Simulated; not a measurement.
# C2H6F2MoN2: one molecule under many settings, part 2 of 2

Gaussian basis; the settings change from run to run.

## (8) revPBE/def2-TZVP

Options: high accuracy, the search for lower states set to full.

Contents of in.yaml:

```yaml
crystal:
  periodic: [false, false, false]
  atoms:
    - {symbol: C, position_ang: [0.837985, 0.338810, 2.061194]}
    - {symbol: N, position_ang: [0.371370, 1.068859, 0.937617]}
    - {symbol: Mo, position_ang: [-0.270382, 1.353585, -0.627936]}
    - {symbol: F, position_ang: [-1.924344, 2.202792, -0.425913]}
    - {symbol: F, position_ang: [1.036360, 2.236292, -1.633327]}
    - {symbol: N, position_ang: [-0.548106, -0.177242, -1.351339]}
    - {symbol: C, position_ang: [-0.585137, -1.589646, -1.481138]}
    - {symbol: H, position_ang: [0.781151, -0.741881, 1.894365]}
    - {symbol: H, position_ang: [0.238578, 0.585728, 2.943211]}
    - {symbol: H, position_ang: [1.878925, 0.602906, 2.273130]}
    - {symbol: H, position_ang: [0.028697, -1.903615, -2.331367]}
    - {symbol: H, position_ang: [-1.612201, -1.922029, -1.662589]}
    - {symbol: H, position_ang: [-0.212593, -2.089260, -0.580809]}
basis:
  gaussian: {orbitals: def2-TZVP}
hamiltonian: {xc: {name: revPBE}}
accuracy: high
scf: {lower_state_search: full}
output: {forces: true}
```

The run is started by

```
$ dft run in.yaml --threads 2 --pin off --events-out ev --progress --plain --max-ram 32768MiB --backend cpu
```

What it wrote, cut to the lines that bear on the results:

```text
Functional definition: revPBE
  name "revPBE"
  cite "Zhang & Yang, Phys. Rev. Lett. 80, 890 (1998) doi:10.1103/PhysRevLett.80.890"
  cite "Perdew, Burke & Ernzerhof, Phys. Rev. Lett. 77, 3865 (1996) doi:10.1103/PhysRevLett.77.3865"
[...]
4814 factors; integrals over basis functions are off by at most 1.3e-7 eV
[...]
mean field -12448.78429994 eV, -457.4843849336 hartree, gradient 2.4e-8 eV, S^2 0.000000; 3 other end points of the search recorded, 0 dependent functions left out
[...]
reference -12448.78430881 eV, -457.4843852596 hartree; 32, 32 occupied and 230, 230 virtual orbitals, 4814 factors
Total energy: -12448.78430881 eV, -457.4843852596 hartree
Atom 0 at     0.837985     0.338810     2.061194 Å, force     0.057187    -0.079634     0.137672 eV/Å
Atom 1 at     0.371370     1.068859     0.937617 Å, force     0.357826     0.038240     0.878859 eV/Å
[...]
Atom 3 at    -1.924344     2.202792    -0.425913 Å, force    -0.674909     0.336485     0.088019 eV/Å
Atom 4 at     1.036360     2.236292    -1.633327 Å, force     0.537200     0.350120    -0.406491 eV/Å
Atom 5 at    -0.548106    -0.177242    -1.351339 Å, force    -0.217045    -0.740926    -0.552772 eV/Å
Atom 6 at    -0.585137    -1.589646    -1.481138 Å, force    -0.007731    -0.167990    -0.023305 eV/Å
Atom 7 at     0.781151    -0.741881     1.894365 Å, force     0.003677    -0.292178     0.001550 eV/Å
Atom 8 at     0.238578     0.585728     2.943211 Å, force    -0.140906     0.044119     0.265224 eV/Å
Atom 9 at     1.878925     0.602906     2.273130 Å, force     0.285372     0.048550     0.091121 eV/Å
Atom 10 at     0.028697    -1.903615    -2.331367 Å, force     0.156961    -0.124676    -0.227065 eV/Å
Atom 11 at    -1.612201    -1.922029    -1.662589 Å, force    -0.268447    -0.129481    -0.053679 eV/Å
Atom 12 at    -0.212593    -2.089260    -0.580809 Å, force     0.089665    -0.175398     0.215048 eV/Å
Dipole moment:     0.137128    -0.683887     0.317227 e Å
```

It took 41 s on 2 threads of AMD EPYC 7R13, shared host; peak memory 1.9 GiB.

Largest force 1.000 eV/Å, dipole 3.68 D.

## (9) r2SCAN0/STO-3G

This run has high accuracy.

in.yaml: that of step 8 with these lines changed.

```diff
@@ -17,6 +17,5 @@
 basis:
-  gaussian: {orbitals: def2-TZVP}
-hamiltonian: {xc: {name: revPBE}}
+  gaussian: {orbitals: STO-3G}
+hamiltonian: {xc: {name: r2SCAN0}}
 accuracy: high
-scf: {lower_state_search: full}
 output: {forces: true}
```

Same command.

What it wrote, cut to the lines that bear on the results:

```text
Functional definition: r2SCAN0
  name "r2SCAN0"
  cite "Bursch, Neugebauer, Ehlert & Grimme, J. Chem. Phys. 156, 134105 (2022) doi:10.1063/5.0086040"
  cite "Furness, Kaplan, Ning, Perdew & Sun, J. Phys. Chem. Lett. 11, 8208 (2020) doi:10.1021/acs.jpclett.0c02405"
  cite "Furness, Kaplan, Ning, Perdew & Sun, J. Phys. Chem. Lett. 11, 9248 (2020) doi:10.1021/acs.jpclett.0c03077"
  parent r2scan
[...]
1400 factors; integrals over basis functions are off by at most 4.4e-9 eV
[...]
mean field -117599.96528937 eV, -4321.7190122648 hartree, gradient 9.5e-8 eV, S^2 0.000000; 0 other end points of the search recorded, 0 dependent functions left out
[...]
reference -117599.96528986 eV, -4321.7190122829 hartree; 46, 46 occupied and 17, 17 virtual orbitals, 1400 factors
Total energy: -117599.96528986 eV, -4321.7190122829 hartree
[...]
Atom 3 at    -1.924344     2.202792    -0.425913 Å, force     2.909920    -1.437481    -0.386079 eV/Å
Atom 4 at     1.036360     2.236292    -1.633327 Å, force    -2.321725    -1.496764     1.747189 eV/Å
Atom 5 at    -0.548106    -0.177242    -1.351339 Å, force     0.248123     3.905230     0.716328 eV/Å
Atom 6 at    -0.585137    -1.589646    -1.481138 Å, force    -0.039781    -1.446273    -0.137075 eV/Å
Atom 7 at     0.781151    -0.741881     1.894365 Å, force     0.035186    -0.324999     0.077845 eV/Å
Atom 8 at     0.238578     0.585728     2.943211 Å, force    -0.105024    -0.035840     0.358933 eV/Å
Atom 9 at     1.878925     0.602906     2.273130 Å, force     0.326755    -0.031418     0.182579 eV/Å
Atom 10 at     0.028697    -1.903615    -2.331367 Å, force     0.162693    -0.252774    -0.224059 eV/Å
Atom 11 at    -1.612201    -1.922029    -1.662589 Å, force    -0.267950    -0.257643    -0.048543 eV/Å
Atom 12 at    -0.212593    -2.089260    -0.580809 Å, force     0.081934    -0.261237     0.193684 eV/Å
Dipole moment:     0.054062    -0.269611     0.125062 e Å
```

Run time: 10 s. Hardware: 2 threads of AMD EPYC 7R13, shared host.

Largest force 3.978 eV/Å, dipole 1.45 D.

## (10) rPW86-PBE/ANO-RCC-VTZP

This run has charge -1, multiplicity 2, finite nuclei, rVV10 dispersion.

in.yaml: that of step 9 with these lines changed.

```diff
@@ -17,5 +17,6 @@
 basis:
-  gaussian: {orbitals: STO-3G}
-hamiltonian: {xc: {name: r2SCAN0}}
-accuracy: high
+  gaussian: {orbitals: ANO-RCC-VTZP, nuclear_model: gaussian}
+total_charge: -1
+magnetization: {spin_polarized: true, initial_magnetization: 1}
+hamiltonian: {xc: {name: rPW86-PBE}, dispersion: rvv10}
 output: {forces: true}
```

The run is started by

```
$ dft run in.yaml --threads 2 --pin off --events-out ev --progress --plain --max-ram 32768MiB --backend cuda --devices 0, --max-vram 18GiB
```

What it wrote, cut to the lines that bear on the results:

```text
Functional definition: rPW86-PBE+rVV10
  name "rPW86-PBE+rVV10"
  cite "Murray, Lee & Langreth, J. Chem. Theory Comput. 5, 2754 (2009) doi:10.1021/ct900365q"
  cite "Perdew, Burke & Ernzerhof, Phys. Rev. Lett. 77, 3865 (1996) doi:10.1103/PhysRevLett.77.3865"
  cite "Vydrov & Van Voorhis, J. Chem. Phys. 133, 244103 (2010) doi:10.1063/1.3521275"
  cite "Sabatini, Gorni & de Gironcoli, Phys. Rev. B 87, 041108(R) (2013) doi:10.1103/PhysRevB.87.041108"
  parent "pbe"
[...]
2267 factors; their error is unknown
[...]
mean field -120807.31557517 eV, -4439.5869612481 hartree, gradient 3.6e-6 eV, S^2 0.751195; 10 other end points of the search recorded, 0 dependent functions left out
[...]
reference -120807.31572510 eV, -4439.5869667577 hartree; 47, 46 occupied and 285, 286 virtual orbitals, 2267 factors
Total energy: -120807.31572510 eV, -4439.5869667577 hartree
Relativity: scalar
[...]
Atom 3 at    -1.924344     2.202792    -0.425913 Å, force    -1.901930     1.605493    -0.109990 eV/Å
Atom 4 at     1.036360     2.236292    -1.633327 Å, force     1.251002     1.641104    -1.395968 eV/Å
Atom 5 at    -0.548106    -0.177242    -1.351339 Å, force    -0.282377    -1.208885    -0.725837 eV/Å
Atom 6 at    -0.585137    -1.589646    -1.481138 Å, force    -0.006707    -0.185140    -0.021280 eV/Å
Atom 7 at     0.781151    -0.741881     1.894365 Å, force     0.009763    -0.183644     0.019118 eV/Å
Atom 8 at     0.238578     0.585728     2.943211 Å, force    -0.140205    -0.001566     0.310926 eV/Å
Atom 9 at     1.878925     0.602906     2.273130 Å, force     0.317515     0.003152     0.123831 eV/Å
Atom 10 at     0.028697    -1.903615    -2.331367 Å, force     0.177632    -0.185736    -0.223145 eV/Å
Atom 11 at    -1.612201    -1.922029    -1.662589 Å, force    -0.279335    -0.190908    -0.036916 eV/Å
Atom 12 at    -0.212593    -2.089260    -0.580809 Å, force     0.052078    -0.125953     0.124147 eV/Å
Dipole moment:    -0.114710     0.571987    -0.265284 e Å
```

Wall time 35 s (1 × H100 (card shared with other runs) with 2 threads of AMD EPYC 7R13, shared host); peak host memory 1.3 GiB.

Largest force 2.491 eV/Å, ⟨S²⟩ 0.751.

## (11) All runs side by side

```csv
level,charge,multiplicity,geometry,functions,energy (eV),time
SPW92/x2c-TZVPPall,1,2,relaxed,349,-120551.041,18 s
revPBE/def2-TZVPP,0,1,shaken,326,-12446.096,13 s
revPBE/def2-TZVPP,0,1,relaxed,326,-12456.556,17 s
LC-wPBE/def2-SVPD,0,1,shaken,208,-12427.385,2.1 min
wB97/def2-TZVP,0,3,relaxed,262,-12443.727,93 s
r2SCAN/def2-TZVP,1,2,scaled,262,-12436.171,40 s
revPBE/def2-TZVP,0,1,relaxed,262,-12448.784,41 s
r2SCAN0/STO-3G,0,1,relaxed,63,-117599.965,10 s
rPW86-PBE/ANO-RCC-VTZP,-1,2,relaxed,332,-120807.316,35 s
```

## (12) Results

The summary covers parts 1 to 2.

| quantity | value |
| --- | --- |
| runs | 9 |
| quickest | r2SCAN0/STO-3G, 10 s |
| slowest | LC-wPBE/def2-SVPD, 2.1 min |
| spread of total energies, same state and geometry | 105151.2 eV |
| dipole, same state and geometry | 1.45 to 3.68 D |

What this shows: Run time spans a factor of 12, from r2SCAN0/STO-3G to LC-wPBE/def2-SVPD. The jobs differ in tasks and options as well as level. The totals spread over 105151 eV; they can't be compared across methods or bases. Some of these runs are scalar-relativistic and others not, which shifts the totals of all-electron atoms past neon by eV; core potentials, where a basis has them, take the core out of the total altogether. At the PBE0-D4/def2-TZVP geometry and in the same state, runs without warnings or point charges leave forces up to 3.98 eV/Å (r2SCAN0/STO-3G), against 26.0 eV/Å where the atoms were moved. At that geometry and state the dipole changes by 154 % between the lowest and highest value.
